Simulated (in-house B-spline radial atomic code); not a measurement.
# Th¹⁵⁺: ionisation energy by several methods

Wanted: one ionisation energy, Th¹⁵⁺ to configuration [Xe] 4f14 5d6, up the ladder of functionals.

Method: Dirac-Coulomb, several functionals; spherical all-electron atom at the radial basis limit. Code: in-house B-spline radial atomic code version 1.

## (1) The atom as given

* element: thorium (Z = 90)
* charge: +15
* electrons: 75
* configuration: [Xe] 4f14 5d7
* nucleus: Fermi, rms radius 5.785 fm

The outer shells:

[Xe] 4f14 5d7
```
[Xe] core
4f [↑↓][↑↓][↑↓][↑↓][↑↓][↑↓][↑↓]
5d [↑↓][↑↓][↑ ][↑ ][↑ ]
```

The boxes only draw the filling; these runs are spin-restricted and spherical.

## (2) exchange-only LDA

Settings, as recorded:

```ini
Z = 90
electrons = 75.0
configuration = [Xe] 4f14 5d7
hamiltonian = dirac
method = lda,
spin_polarised = False
nucleus = fermi
rms_radius = 5.7848
mass_number = 232
atomic_mass = 232.038053606
speed_of_light = 137.035999084
```

From the run's result record (rounded, not every field):

```text
{
  "status": "converged",
  "scf [iteration, energy, orbital gradient]": [
    [1, -26402.7326527, 1.82],
    [2, -26421.7943338, 1.02],
    [3, -26431.5147603, 0.176],
    [4, -26431.8303758, 0.0528],
    [5, -26431.8491417, 0.0162],
    [6, -26431.8515357, 0.00733],
    [7, -26431.8520233, 7.89e-05],
    [8, -26431.8520233, 3.68e-06],
    [9, -26431.8520233, 6.79e-08]
  ],
  "energy [hartree]": {"total": -26431.8520233, "kinetic": 31970.8617706, "nuclear": -67141.1028747, "coulomb": 9165.73227282, "xc": -427.343192126},
  "breit [hartree]": {"gaunt": 38.74488, "retardation": -4.094461, "frequency_dependence": -0.8890492},
  "qed [hartree]": {"self_energy": 30.8042, "uehling": -7.427334, "wichmann_kroll": 0.3854852},
  "recoil [hartree]": 0.03591683,
  "total_with_corrections [hartree]": -26374.2923843,
  "orbitals [hartree, bohr; first row names the columns]": [
    ["name", "occ", "eps", "<r>", "<r^2>", "<1/r>", "r_max", "density_at_nucleus", "small_component", "breit_shift", "self_energy", "hyperfine_A/g_I (MHz)"],
    ["1s1/2", 2.0, -4036.8047, 0.014116, 0.00027907, 117.71, 0.0084603, 1851700.0, 0.12076, 17.369, 11.761, 395490000.0],
    ["2s1/2", 2.0, -755.73779, 0.058505, 0.0041247, 29.633, 0.050242, 308960.0, 0.028351, 2.3835, 1.9267, 61125000.0],
    ["2p1/2", 2.0, -729.46173, 0.047472, 0.0028508, 29.621, 0.036019, 32137.0, 0.028528, 3.7741, 0.25633, 20362000.0],
    ["2p3/2", 4.0, -603.43518, 0.057421, 0.0040181, 22.212, 0.0447, "-", 0.024329, 2.3935, 0.25349, 1486000.0],
    ["3s1/2", 2.0, -196.48103, 0.15221, 0.026666, 10.81, 0.14164, 73149.0, 0.0097001, 0.56794, 0.45774, 14299000.0],
    ["3p1/2", 2.0, -184.36047, 0.14306, 0.023977, 10.73, 0.13118, 8574.2, 0.00967, 0.84972, 0.078072, 4868200.0],
    ["3p3/2", 4.0, -155.48941, 0.16101, 0.030133, 8.7738, 0.14849, "-", 0.0084348, 0.54851, 0.070569, 354410.0],
    ["3d3/2", 4.0, -135.80817, 0.13898, 0.022667, 8.6799, 0.11432, "-", 0.0083318, 0.48209, -0.00068387, 187420.0],
    ["3d5/2", 6.0, -129.87497, 0.14431, 0.024312, 8.2758, 0.11895, "-", 0.0080184, 0.37793, 0.012711, 70537.0],
    ["4s1/2", 2.0, -56.361582, 0.33149, 0.1242, 4.6367, 0.31552, 19817.0, 0.0034971, 0.15842, 0.12332, 3862400.0],
    ["4p1/2", 2.0, -50.907563, 0.32997, 0.12405, 4.5323, 0.31145, 2315.5, 0.0034032, 0.22461, 0.020321, 1283300.0],
    ["4p3/2", 4.0, -43.434343, 0.36596, 0.15212, 3.8556, 0.34537, "-", 0.0029239, 0.14005, 0.018062, 91922.0],
    ["4d3/2", 4.0, -34.607898, 0.36343, 0.15224, 3.677, 0.33336, "-", 0.0027212, 0.11121, 0.0001791, 44577.0],
    ["4d5/2", 6.0, -33.221155, 0.3743, 0.16123, 3.5351, 0.34322, "-", 0.0026042, 0.085679, 0.0032468, 16644.0],
    ["5s1/2", 2.0, -19.373828, 0.68554, 0.52453, 2.0821, 0.65535, 5162.1, 0.0011451, 0.042248, 0.032079, 1005300.0],
    ["5p1/2", 2.0, -17.241089, 0.71075, 0.56582, 1.9816, 0.67401, 573.73, 0.0010632, 0.055386, 0.0049916, 316100.0],
    ["5p3/2", 4.0, -15.39877, 0.78003, 0.68034, 1.745, 0.74182, "-", 0.00091749, 0.03433, 0.0044761, 22850.0],
    ["4f5/2", 6.0, -21.629096, 0.36518, 0.15639, 3.2643, 0.29299, "-", 0.0022671, 0.055994, -0.00065628, 8184.7],
    ["4f7/2", 8.0, -21.27331, 0.37054, 0.16086, 3.2114, 0.29731, "-", 0.0022199, 0.044482, 0.00052985, 4345.0],
    ["5d3/2", 2.8, -12.16211, 0.85158, 0.81618, 1.5631, 0.79614, "-", 0.00076527, 0.023202, 5.4136e-05, 9664.6],
    ["5d5/2", 4.2, -11.862168, 0.87237, 0.85593, 1.5172, 0.81686, "-", 0.00073608, 0.017759, 0.00071977, 3631.9]
  ],
  "sum_r [bohr^k]": {"-1": 746.136, "1": 26.7291, "2": 16.17777},
  "density_at_nucleus [bohr^-3]": 4604766.0,
  "radius_at_0.001 [bohr]": 1.999,
  "radius_enclosing [bohr]": {"0.5": 0.2827, "0.9": 0.7906, "0.99": 1.266},
  "slater [hartree]": {
    "F0(5p1/2,5p1/2)": 1.2616,
    "F0(5p1/2,5p3/2)": 1.1998,
    "G2(5p1/2,5p3/2)": 0.61744,
    "F0(5p1/2,5d3/2)": 1.1393,
    "G1(5p1/2,5d3/2)": 0.70861,
    "F0(5p1/2,5d5/2)": 1.1217,
    "G3(5p1/2,5d5/2)": 0.42703,
    "F0(5p3/2,5p3/2)": 1.1494,
    "F2(5p3/2,5p3/2)": 0.62179,
    "F0(5p3/2,5d3/2)": 1.0974,
    "F2(5p3/2,5d3/2)": 0.58493,
    "G1(5p3/2,5d3/2)": 0.74135,
    "G3(5p3/2,5d3/2)": 0.47113,
    "F0(5p3/2,5d5/2)": 1.0823,
    "F2(5p3/2,5d5/2)": 0.57403,
    "G1(5p3/2,5d5/2)": 0.7223,
    "G3(5p3/2,5d5/2)": 0.45866,
    "F0(5d3/2,5d3/2)": 1.0533,
    "F2(5d3/2,5d3/2)": 0.56234,
    "F0(5d3/2,5d5/2)": 1.0404,
    "F2(5d3/2,5d5/2)": 0.55535,
    "G2(5d3/2,5d5/2)": 0.55381,
    "G4(5d3/2,5d5/2)": 0.38054,
    "F0(5d5/2,5d5/2)": 1.0281,
    "F2(5d5/2,5d5/2)": 0.54962,
    "F4(5d5/2,5d5/2)": 0.37764
  },
  "ionisation_energy [hartree]": 12.4557359,
  "ionisation_energy_with_corrections [hartree]": 12.451435
}
```

Wall time 1.6 s (1 thread, shared host).

The run also solves the next ion with the same method; the record keeps the difference, ionisation_energy. radius_at_0.001 is where the density falls to 0.001 electrons per bohr³.

Radial density 4πr²n(r) and radial functions P(r) = rR(r):

```
r (bohr)      4πr²n    5p3/2    5d5/2
 0.00138      30.97   0.0051   0.0000
 0.00207      50.52   0.0107   0.0001
 0.00310      77.26   0.0218   0.0004
 0.00465      107.9   0.0436   0.0011
 0.00697      132.2   0.0840   0.0034
  0.0105      136.7   0.1540   0.0102
  0.0157      124.0   0.2549   0.0284
  0.0235      127.9   0.3644   0.0738
  0.0353      163.9   0.3951   0.1724
  0.0530      164.6   0.1962   0.3370
  0.0794      139.3  -0.2616   0.4921
   0.119      166.8  -0.5566   0.3964
   0.179      116.9  -0.0323  -0.1609
   0.268      113.2   0.7671  -0.7045
   0.402      86.47   0.2297  -0.2782
   0.603      36.97  -1.1336   0.8771
   0.905      21.12  -1.1859   1.2249
    1.36      2.737  -0.3603   0.5503
    2.04    0.03796  -0.0275   0.0736
    3.05  2.172e-05  -0.0003   0.0019
```

Clear maxima of the radial density (full grid of the record): 0.0085, 0.043, 0.12, 0.33 bohr.

## (3) relativistic LDA

The settings differ from step 2 so:

```diff
@@ -4,3 +4,3 @@
 hamiltonian = dirac
-method = lda,
+method = lda_x_rel,vwn
 spin_polarised = False
```

Main fields:

```text
{
  "status": "converged",
  "scf [iteration, energy, orbital gradient]": [
    [1, -26348.810311, 1.94],
    [2, -26368.7245415, 1.01],
    [3, -26378.0849556, 0.176],
    [4, -26378.3956201, 0.0533],
    [5, -26378.4153263, 0.0162],
    [6, -26378.4176317, 0.00756],
    [7, -26378.4181547, 0.000133],
    [8, -26378.4181548, 5.41e-06],
    [9, -26378.4181548, 8.06e-08]
  ],
  "energy [hartree]": {"total": -26378.4181548, "kinetic": 31758.7289458, "nuclear": -66915.7609034, "coulomb": 9151.81697964, "xc": -373.203176806},
  "qed [hartree]": {"self_energy": 30.5168, "uehling": -7.345801, "wichmann_kroll": 0.3816495},
  "recoil [hartree]": 0.03593548,
  "orbitals [hartree, bohr; first row names the columns]": [
    ["name", "occ", "eps", "<r>"],
    ["1s1/2", 2.0, -4008.8068, 0.014179],
    ["2s1/2", 2.0, -751.33312, 0.058745],
    ["2p1/2", 2.0, -725.3324, 0.047687],
    ["2p3/2", 4.0, -601.11118, 0.05758],
    ["3s1/2", 2.0, -195.60283, 0.1527],
    ["3p1/2", 2.0, -183.60116, 0.14351],
    ["3p3/2", 4.0, -155.10058, 0.16135],
    ["3d3/2", 4.0, -135.65111, 0.1392],
    ["3d5/2", 6.0, -129.75978, 0.14451],
    ["4s1/2", 2.0, -56.221351, 0.33242],
    ["4p1/2", 2.0, -50.81047, 0.33083],
    ["4p3/2", 4.0, -43.426807, 0.36659],
    ["4d3/2", 4.0, -34.66807, 0.36379],
    ["4d5/2", 6.0, -33.289804, 0.37461],
    ["5s1/2", 2.0, -19.405049, 0.68695],
    ["5p1/2", 2.0, -17.285292, 0.71199],
    ["5p3/2", 4.0, -15.461049, 0.78063],
    ["4f5/2", 6.0, -21.741511, 0.36515],
    ["4f7/2", 8.0, -21.386234, 0.37049],
    ["5d3/2", 2.8, -12.239013, 0.85118],
    ["5d5/2", 4.2, -11.939846, 0.87179]
  ],
  "sum_r [bohr^k]": {"-1": 743.6306, "1": 26.74893, "2": 16.19096},
  "ionisation_energy [hartree]": 12.5330678
}
```

It took 1.7 s on 1 thread, shared host.

## (4) Results

| method | rung | total energy (hartree) | ΔSCF (eV) | −ε highest (eV) | ΔSCF less tabulated (eV) |
| --- | --- | --- | --- | --- | --- |
| exchange-only LDA | LDA | -26431.8520 | 338.94 | 322.79 (5d5/2) | +2.94 |
| relativistic LDA | LDA | -26378.4182 | 341.04 | 324.90 (5d5/2) | +5.04 |

What this shows: Against the tabulated ionisation energy, 336 ± 3 eV (tabulated theoretical; NIST Atomic Spectra Database), the best here is exchange-only LDA (+2.94 eV) and the worst relativistic LDA (+5.04 eV, or 1.5 %). Open shells are averaged (over orientations, and over spins where the run is restricted), while tables refer to the lowest levels. For the semilocal functionals minus the highest level recovers only 95 % of their own ΔSCF value, a mark of self-interaction.

Members of this set that are not shown: 2 used exact exchange with fractional occupations of an open shell, which is unsound here.

Cost against accuracy (CPU time on one thread of a shared host; * marks runs that also wrote radial tables):

| method | CPU time | miss (eV) |
| --- | --- | --- |
| exchange-only LDA* | 1.6 s | +2.94 |
| relativistic LDA | 1.7 s | +5.04 |
